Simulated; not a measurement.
# B₂Cl₄: one molecule under many settings

Aim: run B₂Cl₄ under a spread of inputs, and see what each costs and gives.

Computed with an electronic-structure code, Gaussian basis. Level: the settings change from run to run.

**1. The molecule**

An earlier PBE0-D4/def2-TZVP relaxation fixed the geometry.

SMILES `ClB(Cl)B(Cl)Cl`, 6 atoms, charge 0, spin multiplicity 1.

Atoms are counted from 1 here; the program's logs count them from 0.

Bond lengths: Cl1–B2 1.741 Å, B2–Cl3 1.741 Å, B2–B4 1.684 Å, B4–Cl5 1.741 Å, B4–Cl6 1.741 Å. Angles: Cl1–B2–Cl3 119.8°, Cl1–B2–B4 120.1°, Cl3–B2–B4 120.1°, B2–B4–Cl5 120.1°, B2–B4–Cl6 120.1°, Cl5–B4–Cl6 119.8°.

**2. B97M-V/aug-cc-pVDZ**

This run has atoms shaken by 0.03 Å, high accuracy.

in.yaml

```yaml
crystal:
  periodic: [false, false, false]
  atoms:
    - {symbol: Cl, position_ang: [-1.119643, -1.932617, -0.261014]}
    - {symbol: B, position_ang: [-0.189613, -0.650557, 0.463488]}
    - {symbol: Cl, position_ang: [0.340759, -0.759464, 2.189778]}
    - {symbol: B, position_ang: [0.175258, 0.672635, -0.436892]}
    - {symbol: Cl, position_ang: [1.676109, 0.763553, -1.379398]}
    - {symbol: Cl, position_ang: [-0.889105, 2.115630, -0.453361]}
basis:
  gaussian: {orbitals: aug-cc-pVDZ}
hamiltonian: {xc: {name: B97M-V}}
accuracy: high
output: {forces: true}
```

On the command line:

```sh
$ dft run in.yaml --threads 4 --pin off --events-out ev --progress --plain --max-ram 10444MiB
```

Standard output, cut to the lines that bear on the results:

```text
Functional definition: B97M-V
  name "B97M-V"
  cite "Mardirossian & Head-Gordon, J. Chem. Phys. 142, 074111 (2015) doi:10.1063/1.4907719"
  cite "Becke, J. Chem. Phys. 107, 8554 (1997) doi:10.1063/1.475007"
  cite "Vydrov & Van Voorhis, J. Chem. Phys. 133, 244103 (2010) doi:10.1063/1.3521275"
  # Of w^i u^j: cxij and so on, Table III.
[...]
  gx(w, u) = cx00 + cx01*u + cx02*u^2 + (cx10 + cx11*u)*w
  gss(w, u) = css00 + css02*u^2 + css10*w + (css32*w^3 + css42*w^4)*u^2
  gos(w, u) = cos00 + cos01*u + cos03*u^3 + cos10*w + cos32*w^3*u^2
[...]
      + integral(e_c_pw_mod_opposite_spin*gos(b97_w_opposite, b97_u_opposite)) + vv10(b, c)
3082 factors; integrals over basis functions are off by at most 3.0e-9 eV
[...]
mean field -51436.29926460 eV, -1890.2491331980 hartree, gradient 4.7e-8 eV, S^2 0.000000; 0 other end points of the search recorded, 0 dependent functions left out
[...]
reference -51436.29927423 eV, -1890.2491335520 hartree; 39, 39 occupied and 115, 115 virtual orbitals, 3082 factors
Total energy: -51436.29927423 eV, -1890.2491335520 hartree
Atom 0 at    -1.119643    -1.932617    -0.261014 Å, force    -0.053723    -0.190270     0.060213 eV/Å
Atom 1 at    -0.189613    -0.650557     0.463488 Å, force     0.088594    -0.483981     1.305592 eV/Å
Atom 2 at     0.340759    -0.759464     2.189778 Å, force    -0.330372     0.028496    -1.088556 eV/Å
Atom 3 at     0.175258     0.672635    -0.436892 Å, force     0.336865     1.515923    -0.553795 eV/Å
Atom 4 at     1.676109     0.763553    -1.379398 Å, force    -0.418092    -0.137376     0.241398 eV/Å
Atom 5 at    -0.889105     2.115630    -0.453361 Å, force     0.376728    -0.732792     0.035148 eV/Å
Dipole moment:    -0.022956    -0.060795    -0.041690 e Å
```

Run time: 51 s. Hardware: 4 threads of Arm Neoverse V1, shared host; peak memory 0.97 GiB.

Largest force 1.649 eV/Å, dipole 0.37 D.

**3. r2SCAN0/aug-cc-pVDZ**

This run has density fitting with cc-pVTZ-jkfit, a grid of angular degree 23.

in.yaml

```yaml
crystal:
  periodic: [false, false, false]
  atoms:
    - {symbol: Cl, position_ang: [-1.124421, -1.972570, -0.235855]}
    - {symbol: B, position_ang: [-0.192748, -0.677691, 0.461341]}
    - {symbol: Cl, position_ang: [0.339072, -0.789386, 2.115246]}
    - {symbol: B, position_ang: [0.192681, 0.677852, -0.461133]}
    - {symbol: Cl, position_ang: [1.665392, 0.713090, -1.388868]}
    - {symbol: Cl, position_ang: [-0.879974, 2.048706, -0.490732]}
basis:
  gaussian: {orbitals: aug-cc-pVDZ, fitting: {mean_field: cc-pVTZ-jkfit}, final_grid: {core_spheres: 8, valence_spheres: 7, degree: 23}}
hamiltonian: {xc: {name: r2SCAN0}}
output: {forces: true}
```

Same command.

Standard output, cut to the lines that bear on the results:

```text
Functional definition: r2SCAN0
  name "r2SCAN0"
  cite "Bursch, Neugebauer, Ehlert & Grimme, J. Chem. Phys. 156, 134105 (2022) doi:10.1063/5.0086040"
  cite "Furness, Kaplan, Ning, Perdew & Sun, J. Phys. Chem. Lett. 11, 8208 (2020) doi:10.1021/acs.jpclett.0c02405"
  cite "Furness, Kaplan, Ning, Perdew & Sun, J. Phys. Chem. Lett. 11, 9248 (2020) doi:10.1021/acs.jpclett.0c03077"
  parent r2scan
[...]
642 factors; integrals over basis functions are off by at most 2.2e-1 eV
[...]
mean field -51443.84343487 eV, -1890.5263763419 hartree, gradient 6.5e-5 eV, S^2 0.000000; 0 other end points of the search recorded, 0 dependent functions left out
[...]
reference -51443.84345893 eV, -1890.5263772260 hartree; 39, 39 occupied and 115, 115 virtual orbitals, 642 factors
Total energy: -51443.84345893 eV, -1890.5263772260 hartree
Atom 0 at    -1.124421    -1.972570    -0.235855 Å, force    -0.153322    -0.216637    -0.109742 eV/Å
Atom 1 at    -0.192748    -0.677691     0.461341 Å, force     0.049672     0.175697    -0.119896 eV/Å
Atom 2 at     0.339072    -0.789386     2.115246 Å, force     0.084998    -0.023493     0.273376 eV/Å
Atom 3 at     0.192681     0.677852    -0.461133 Å, force    -0.049580    -0.175908     0.119619 eV/Å
Atom 4 at     1.665392     0.713090    -1.388868 Å, force     0.241484     0.011373    -0.155044 eV/Å
Atom 5 at    -0.879974     2.048706    -0.490732 Å, force    -0.173253     0.228967    -0.008312 eV/Å
Dipole moment:    -0.000027     0.000062     0.000080 e Å
```

Run time: 2.7 s. Hardware: 4 threads of Arm Neoverse V1, shared host; peak memory 0.27 GiB.

Largest force 0.287 eV/Å, dipole 0.00 D.

**4. PBE0/aug-cc-pVDZ**

Set apart from the defaults: finite nuclei, D4 dispersion, high accuracy.

in.yaml, as its differences from that of step 3:

```diff
@@ -10,4 +10,5 @@
 basis:
-  gaussian: {orbitals: aug-cc-pVDZ, fitting: {mean_field: cc-pVTZ-jkfit}, final_grid: {core_spheres: 8, valence_spheres: 7, degree: 23}}
-hamiltonian: {xc: {name: r2SCAN0}}
+  gaussian: {orbitals: aug-cc-pVDZ, nuclear_model: gaussian}
+hamiltonian: {xc: {name: PBE0}, dispersion: d4}
+accuracy: high
 output: {forces: true}
```

Same command.

Standard output, cut to the lines that bear on the results:

```text
Functional definition: PBE0
  name "PBE0"
  cite "Adamo & Barone, J. Chem. Phys. 110, 6158 (1999) doi:10.1063/1.478522"
  cite "Perdew, Burke & Ernzerhof, Phys. Rev. Lett. 77, 3865 (1996) doi:10.1103/PhysRevLett.77.3865"
  parent pbe
[...]
3082 factors; integrals over basis functions are off by at most 3.4e-9 eV
[...]
mean field -51430.03496655 eV, -1890.0189244908 hartree, gradient 4.9e-8 eV, S^2 0.000000; 0 other end points of the search recorded, 0 dependent functions left out
[...]
reference -51430.03497107 eV, -1890.0189246569 hartree; 39, 39 occupied and 115, 115 virtual orbitals, 3082 factors
Total energy: -51430.25661742 eV, -1890.0270700102 hartree
Atom 0 at    -1.124421    -1.972570    -0.235855 Å, force    -0.162084    -0.231450    -0.112582 eV/Å
Atom 1 at    -0.192748    -0.677691     0.461341 Å, force     0.048056     0.170030    -0.116068 eV/Å
Atom 2 at     0.339072    -0.789386     2.115246 Å, force     0.088100    -0.028587     0.289790 eV/Å
Atom 3 at     0.192681     0.677852    -0.461133 Å, force    -0.047954    -0.170267     0.115762 eV/Å
Atom 4 at     1.665392     0.713090    -1.388868 Å, force     0.254685     0.015860    -0.165528 eV/Å
Atom 5 at    -0.879974     2.048706    -0.490732 Å, force    -0.180802     0.244414    -0.011374 eV/Å
Dipole moment:    -0.000025     0.000058     0.000075 e Å
```

Run time: 14 s. Hardware: 4 threads of Arm Neoverse V1, shared host; peak memory 0.87 GiB.

Largest force 0.304 eV/Å, dipole 0.00 D.

**5. CAM-B3LYP/aug-cc-pVTZ**

Options: high accuracy.

in.yaml, as its differences from that of step 4:

```diff
@@ -10,4 +10,4 @@
 basis:
-  gaussian: {orbitals: aug-cc-pVDZ, nuclear_model: gaussian}
-hamiltonian: {xc: {name: PBE0}, dispersion: d4}
+  gaussian: {orbitals: aug-cc-pVTZ}
+hamiltonian: {xc: {name: CAM-B3LYP}}
 accuracy: high
```

Same command.

Standard output, cut to the lines that bear on the results:

```text
Functional definition: CAM-B3LYP
  name "CAM-B3LYP"
  cite "Yanai, Tew & Handy, Chem. Phys. Lett. 393, 51 (2004) doi:10.1016/j.cplett.2004.06.011"
  cite "Iikura, Tsuneda, Yanai & Hirao, J. Chem. Phys. 115, 3540 (2001) doi:10.1063/1.1383587"
  cite "Becke, Phys. Rev. A 38, 3098 (1988) doi:10.1103/PhysRevA.38.3098"
  cite "Lee, Yang & Parr, Phys. Rev. B 37, 785 (1988) doi:10.1103/PhysRevB.37.785"
  cite "Vosko, Wilk & Nusair, Can. J. Phys. 58, 1200 (1980) doi:10.1139/p80-159"
[...]
  # Exact exchange under (alpha + beta erf(omega r))/r, Becke's under what is left of 1/r.
[...]
4242 factors; integrals over basis functions are off by at most 3.5e-9 eV
884 factors; integrals over basis functions are off by at most 1.6e-9 eV
[...]
mean field -51450.55013924 eV, -1890.7728431816 hartree, gradient 3.7e-8 eV, S^2 0.000000; 0 other end points of the search recorded, 0 dependent functions left out
[...]
reference -51450.55016013 eV, -1890.7728439495 hartree; 39, 39 occupied and 253, 253 virtual orbitals, 4242 factors
Total energy: -51450.55016013 eV, -1890.7728439495 hartree
Atom 0 at    -1.124421    -1.972570    -0.235855 Å, force    -0.051155    -0.079293    -0.026660 eV/Å
Atom 1 at    -0.192748    -0.677691     0.461341 Å, force     0.033498     0.118833    -0.081281 eV/Å
Atom 2 at     0.339072    -0.789386     2.115246 Å, force     0.023292    -0.018408     0.093436 eV/Å
Atom 3 at     0.192681     0.677852    -0.461133 Å, force    -0.033375    -0.119119     0.080912 eV/Å
Atom 4 at     1.665392     0.713090    -1.388868 Å, force     0.078813     0.014901    -0.056405 eV/Å
Atom 5 at    -0.879974     2.048706    -0.490732 Å, force    -0.051073     0.083086    -0.010002 eV/Å
Dipole moment:    -0.000027     0.000063     0.000081 e Å
```

It took 47 s on 4 threads of Arm Neoverse V1, shared host; peak memory 3.2 GiB.

Largest force 0.148 eV/Å, dipole 0.00 D.

**6. PBE-QIDH/def2-TZVP**

Options: atoms shaken by 0.08 Å.

in.yaml

```yaml
crystal:
  periodic: [false, false, false]
  atoms:
    - {symbol: Cl, position_ang: [-1.056844, -1.987916, -0.200528]}
    - {symbol: B, position_ang: [-0.228853, -0.604813, 0.510284]}
    - {symbol: Cl, position_ang: [0.377664, -0.927938, 2.074746]}
    - {symbol: B, position_ang: [0.251665, 0.694999, -0.365918]}
    - {symbol: Cl, position_ang: [1.624430, 0.821120, -1.396393]}
    - {symbol: Cl, position_ang: [-0.872484, 2.093096, -0.612080]}
basis:
  gaussian: {orbitals: def2-TZVP}
hamiltonian: {xc: {name: PBE-QIDH}}
output: {forces: true}
```

Launched as before.

Standard output, cut to the lines that bear on the results:

```text
Functional definition: PBE-QIDH
  name "PBE-QIDH"
  cite "Brémond, Sancho-García, Pérez-Jiménez & Adamo, J. Chem. Phys. 141, 031101 (2014) doi:10.1063/1.4890314"
  cite "Perdew, Burke & Ernzerhof, Phys. Rev. Lett. 77, 3865 (1996) doi:10.1103/PhysRevLett.77.3865"
[...]
1259 factors; integrals over basis functions are off by at most 5.9e-4 eV
[...]
mean field -51411.79427180 eV, -1889.3485913230 hartree, gradient 2.3e-6 eV, S^2 0.000000; 0 other end points of the search recorded, 0 dependent functions left out
22 core orbitals not correlated: weight in the atoms' cores, before any rotation towards them, 1.000 or more for the frozen orbitals, at most 0.000 for the correlated occupied ones
reference -51411.79428414 eV, -1889.3485917762 hartree; 17, 17 occupied and 171, 171 virtual orbitals, 1259 factors
second order -28.59803453 eV of doubles, -0.00000000 eV of singles
[...]
Total energy: -51421.32696231 eV, -1889.6989112378 hartree
Atom 0 at    -1.056844    -1.987916    -0.200528 Å, force    -0.131846     0.692136    -0.239305 eV/Å
Atom 1 at    -0.228853    -0.604813     0.510284 Å, force     0.200889    -1.822264    -0.051172 eV/Å
Atom 2 at     0.377664    -0.927938     2.074746 Å, force     0.236732     0.357874     0.935253 eV/Å
Atom 3 at     0.251665     0.694999    -0.365918 Å, force    -1.273664     2.152247    -1.514933 eV/Å
Atom 4 at     1.624430     0.821120    -1.396393 Å, force     0.519462    -0.466777     0.243878 eV/Å
Atom 5 at    -0.872484     2.093096    -0.612080 Å, force     0.448427    -0.913216     0.626280 eV/Å
Dipole moment:     0.081763    -0.035082     0.066817 e Å
```

It took 16 s on 4 threads of Arm Neoverse V1, shared host; peak memory 0.68 GiB.

Largest force 2.924 eV/Å, dipole 0.53 D.

**7. B3LYP/STO-3G**

This run has charge +1, multiplicity 2, a grid of angular degree 23.

in.yaml

```yaml
crystal:
  periodic: [false, false, false]
  atoms:
    - {symbol: Cl, position_ang: [-1.124421, -1.972570, -0.235855]}
    - {symbol: B, position_ang: [-0.192748, -0.677691, 0.461341]}
    - {symbol: Cl, position_ang: [0.339072, -0.789386, 2.115246]}
    - {symbol: B, position_ang: [0.192681, 0.677852, -0.461133]}
    - {symbol: Cl, position_ang: [1.665392, 0.713090, -1.388868]}
    - {symbol: Cl, position_ang: [-0.879974, 2.048706, -0.490732]}
basis:
  gaussian: {orbitals: STO-3G, final_grid: {core_spheres: 8, valence_spheres: 7, degree: 23}}
total_charge: 1
magnetization: {spin_polarized: true, initial_magnetization: 1}
hamiltonian: {xc: {name: B3LYP}}
```

The command is unchanged.

Standard output, cut to the lines that bear on the results:

```text
Functional definition: B3LYP
  name "B3LYP"
  cite "Stephens, Devlin, Chabalowski & Frisch, J. Phys. Chem. 98, 11623 (1994) doi:10.1021/j100096a001"
  cite "Becke, Phys. Rev. A 38, 3098 (1988) doi:10.1103/PhysRevA.38.3098"
  cite "Lee, Yang & Parr, Phys. Rev. B 37, 785 (1988) doi:10.1103/PhysRevB.37.785"
  cite "Vosko, Wilk & Nusair, Can. J. Phys. 58, 1200 (1980) doi:10.1139/p80-159"
[...]
527 factors; integrals over basis functions are off by at most 1.6e-4 eV
[...]
mean field -50875.09686072 eV, -1869.6253252523 hartree, gradient 5.8e-5 eV, S^2 0.751596; 2 other end points of the search recorded, 0 dependent functions left out
reference -50875.09711563 eV, -1869.6253346201 hartree; 39, 38 occupied and 7, 8 virtual orbitals, 527 factors
Total energy: -50875.09711563 eV, -1869.6253346201 hartree
```

Wall time 0.81 s (4 threads of Arm Neoverse V1, shared host).

⟨S²⟩ 0.752.

**8. r2SCAN/cc-pVTZ-DK**

Set apart from the defaults: unrestricted orbitals, atoms shaken by 0.03 Å, finite nuclei, D3(BJ) with three-body dispersion.

in.yaml

```yaml
crystal:
  periodic: [false, false, false]
  atoms:
    - {symbol: Cl, position_ang: [-1.148488, -1.937563, -0.222013]}
    - {symbol: B, position_ang: [-0.214374, -0.665512, 0.500711]}
    - {symbol: Cl, position_ang: [0.304620, -0.780799, 2.100343]}
    - {symbol: B, position_ang: [0.214223, 0.694057, -0.465445]}
    - {symbol: Cl, position_ang: [1.664903, 0.718194, -1.384910]}
    - {symbol: Cl, position_ang: [-0.888170, 2.006116, -0.480130]}
basis:
  gaussian: {orbitals: cc-pVTZ-DK, nuclear_model: gaussian}
magnetization: {spin_polarized: true, initial_magnetization: 0}
hamiltonian: {xc: {name: r2SCAN}, dispersion: d3bjatm}
output: {forces: true}
```

The command is unchanged.

Standard output, cut to the lines that bear on the results:

```text
Functional definition: r2SCAN
  name "r2SCAN"
  cite "Furness, Kaplan, Ning, Perdew & Sun, J. Phys. Chem. Lett. 11, 8208 (2020) doi:10.1021/acs.jpclett.0c02405"
  cite "Furness, Kaplan, Ning, Perdew & Sun, J. Phys. Chem. Lett. 11, 9248 (2020) doi:10.1021/acs.jpclett.0c03077"
  parent r2scan
[...]
1538 factors; their error is unknown
[...]
mean field -51600.30736380 eV, -1896.2763196753 hartree, gradient 2.7e-5 eV, S^2 0.000000; 0 other end points of the search recorded, 0 dependent functions left out
[...]
reference -51600.30737484 eV, -1896.2763200809 hartree; 39, 39 occupied and 157, 157 virtual orbitals, 1538 factors
Total energy: -51600.37562201 eV, -1896.2788281182 hartree
Relativity: scalar
Atom 0 at    -1.148488    -1.937563    -0.222013 Å, force    -0.328831    -0.366199    -0.191462 eV/Å
Atom 1 at    -0.214374    -0.665512     0.500711 Å, force     0.183832     0.879472    -1.776172 eV/Å
Atom 2 at     0.304620    -0.780799     2.100343 Å, force     0.452947    -0.116424     1.617032 eV/Å
Atom 3 at     0.214223     0.694057    -0.465445 Å, force    -0.396923    -1.331574     0.864670 eV/Å
Atom 4 at     1.664903     0.718194    -1.384910 Å, force     0.636150     0.064119    -0.412133 eV/Å
Atom 5 at    -0.888170     2.006116    -0.480130 Å, force    -0.547174     0.870606    -0.101935 eV/Å
Dipole moment:     0.023792     0.022465     0.037702 e Å
```

Wall time 11 s (4 threads of Arm Neoverse V1, shared host); peak memory 0.41 GiB.

Largest force 1.990 eV/Å, dipole 0.24 D, ⟨S²⟩ 0.000.

**9. B97/def2-SVPD**

Set apart from the defaults: atoms shaken by 0.08 Å, density fitting with def2-universal-jkfit.

in.yaml

```yaml
crystal:
  periodic: [false, false, false]
  atoms:
    - {symbol: Cl, position_ang: [-1.040095, -2.168320, -0.293929]}
    - {symbol: B, position_ang: [-0.139524, -0.687927, 0.354295]}
    - {symbol: Cl, position_ang: [0.276999, -0.834026, 2.077250]}
    - {symbol: B, position_ang: [0.277806, 0.873823, -0.439832]}
    - {symbol: Cl, position_ang: [1.672224, 0.751708, -1.443716]}
    - {symbol: Cl, position_ang: [-0.951355, 2.083450, -0.427833]}
basis:
  gaussian: {orbitals: def2-SVPD, fitting: {mean_field: def2-universal-jkfit}}
hamiltonian: {xc: {name: B97}}
output: {forces: true}
```

The command is unchanged.

Standard output, cut to the lines that bear on the results:

```text
Functional definition: B97
  name "B97"
  cite "Becke, J. Chem. Phys. 107, 8554 (1997) doi:10.1063/1.475007"
[...]
      + integral(e_c_pw_opposite_spin*poly(b97_u_opposite, cos0, cos1, cos2))
662 factors; integrals over basis functions are off by at most 1.4e-1 eV
[...]
mean field -51424.09631604 eV, -1889.8006831102 hartree, gradient 2.5e-5 eV, S^2 0.000000; 0 other end points of the search recorded, 0 dependent functions left out
[...]
reference -51424.09634858 eV, -1889.8006843057 hartree; 39, 39 occupied and 109, 109 virtual orbitals, 662 factors
Total energy: -51424.09634858 eV, -1889.8006843057 hartree
Atom 0 at    -1.040095    -2.168320    -0.293929 Å, force     0.794444     1.445147     0.115516 eV/Å
Atom 1 at    -0.139524    -0.687927     0.354295 Å, force    -0.417584    -0.044557     0.142123 eV/Å
Atom 2 at     0.276999    -0.834026     2.077250 Å, force     0.084896     0.066626    -0.152053 eV/Å
Atom 3 at     0.277806     0.873823    -0.439832 Å, force    -1.223028    -3.033977     0.417747 eV/Å
Atom 4 at     1.672224     0.751708    -1.443716 Å, force     0.829450     0.654992    -0.483056 eV/Å
Atom 5 at    -0.951355     2.083450    -0.427833 Å, force    -0.068178     0.911770    -0.040277 eV/Å
Dipole moment:     0.078896     0.193060    -0.050644 e Å
```

Run time: 4.7 s. Hardware: 4 threads of Arm Neoverse V1, shared host; peak memory 0.31 GiB.

Largest force 3.298 eV/Å, dipole 1.03 D.

**10. LC-wPBE/aug-cc-pVTZ**

Set apart from the defaults: atoms shaken by 0.08 Å.

in.yaml

```yaml
crystal:
  periodic: [false, false, false]
  atoms:
    - {symbol: Cl, position_ang: [-1.139848, -2.035457, -0.078686]}
    - {symbol: B, position_ang: [-0.267016, -0.541036, 0.347118]}
    - {symbol: Cl, position_ang: [0.236660, -0.686955, 2.069965]}
    - {symbol: B, position_ang: [0.167305, 0.746105, -0.441171]}
    - {symbol: Cl, position_ang: [1.835078, 0.751725, -1.250134]}
    - {symbol: Cl, position_ang: [-0.865793, 2.030715, -0.383946]}
basis:
  gaussian: {orbitals: aug-cc-pVTZ}
hamiltonian: {xc: {name: LC-wPBE}}
output: {forces: true}
```

The command is unchanged.

Standard output, cut to the lines that bear on the results:

```text
Functional definition: LC-wPBE
  name "LC-wPBE"
  cite "Vydrov & Scuseria, J. Chem. Phys. 125, 234109 (2006) doi:10.1063/1.2409292"
  cite "Heyd & Scuseria, J. Chem. Phys. 120, 7274 (2004) doi:10.1063/1.1668634"
  cite "Ernzerhof & Perdew, J. Chem. Phys. 109, 3313 (1998) doi:10.1063/1.476928"
  cite "Perdew, Burke & Ernzerhof, Phys. Rev. Lett. 77, 3865 (1996) doi:10.1103/PhysRevLett.77.3865"
  parent pbe
[...]
1846 factors; their error is unknown
678 factors; integrals over basis functions are off by at most 3.0e-5 eV
[...]
mean field -51434.28808119 eV, -1890.1752235712 hartree, gradient 4.4e-5 eV, S^2 0.000000; 0 other end points of the search recorded, 0 dependent functions left out
[...]
reference -51434.28808120 eV, -1890.1752235715 hartree; 39, 39 occupied and 253, 253 virtual orbitals, 1846 factors
Total energy: -51434.28808120 eV, -1890.1752235715 hartree
Atom 0 at    -1.139848    -2.035457    -0.078686 Å, force     0.268825     1.117997    -0.576056 eV/Å
Atom 1 at    -0.267016    -0.541036     0.347118 Å, force    -0.575497    -4.178288     2.831481 eV/Å
Atom 2 at     0.236660    -0.686955     2.069965 Å, force    -0.024294     0.701544    -0.817215 eV/Å
Atom 3 at     0.167305     0.746105    -0.441171 Å, force     3.352859     0.138838    -2.034082 eV/Å
Atom 4 at     1.835078     0.751725    -1.250134 Å, force    -1.928530     0.186540     0.825430 eV/Å
Atom 5 at    -0.865793     2.030715    -0.383946 Å, force    -1.093363     2.033368    -0.229558 eV/Å
Dipole moment:    -0.162823     0.182162    -0.067293 e Å
```

It took 8.5 s on 4 threads of Arm Neoverse V1, shared host; peak memory 0.99 GiB.

Largest force 5.080 eV/Å, dipole 1.22 D.

**11. The runs in one table**

```tsv
level	charge	multiplicity	geometry	functions	energy (eV)	time
B97M-V/aug-cc-pVDZ	0	1	shaken	154	-51436.299	51 s
r2SCAN0/aug-cc-pVDZ	0	1	relaxed	154	-51443.843	2.7 s
PBE0/aug-cc-pVDZ	0	1	relaxed	154	-51430.257	14 s
CAM-B3LYP/aug-cc-pVTZ	0	1	relaxed	292	-51450.550	47 s
PBE-QIDH/def2-TZVP	0	1	shaken	210	-51421.327	16 s
B3LYP/STO-3G	1	2	relaxed	46	-50875.097	0.81 s
r2SCAN/cc-pVTZ-DK	0	1	shaken	196	-51600.376	11 s
B97/def2-SVPD	0	1	shaken	148	-51424.096	4.7 s
LC-wPBE/aug-cc-pVTZ	0	1	shaken	292	-51434.288	8.5 s
```

**12. What came out**

```
                                         quantity                     value
                                             runs                         9
                                         quickest      B3LYP/STO-3G, 0.81 s
                                          slowest  B97M-V/aug-cc-pVDZ, 51 s
spread of total energies, same state and geometry                   20.3 eV
                  dipole, same state and geometry            0.00 to 0.00 D
```

**Reading.** B97M-V/aug-cc-pVDZ took 63 times as long as B3LYP/STO-3G. At the PBE0-D4/def2-TZVP geometry and in the same state, other levels leave forces up to 0.30 eV/Å (PBE0/aug-cc-pVDZ), against 5.1 eV/Å where the atoms were moved.
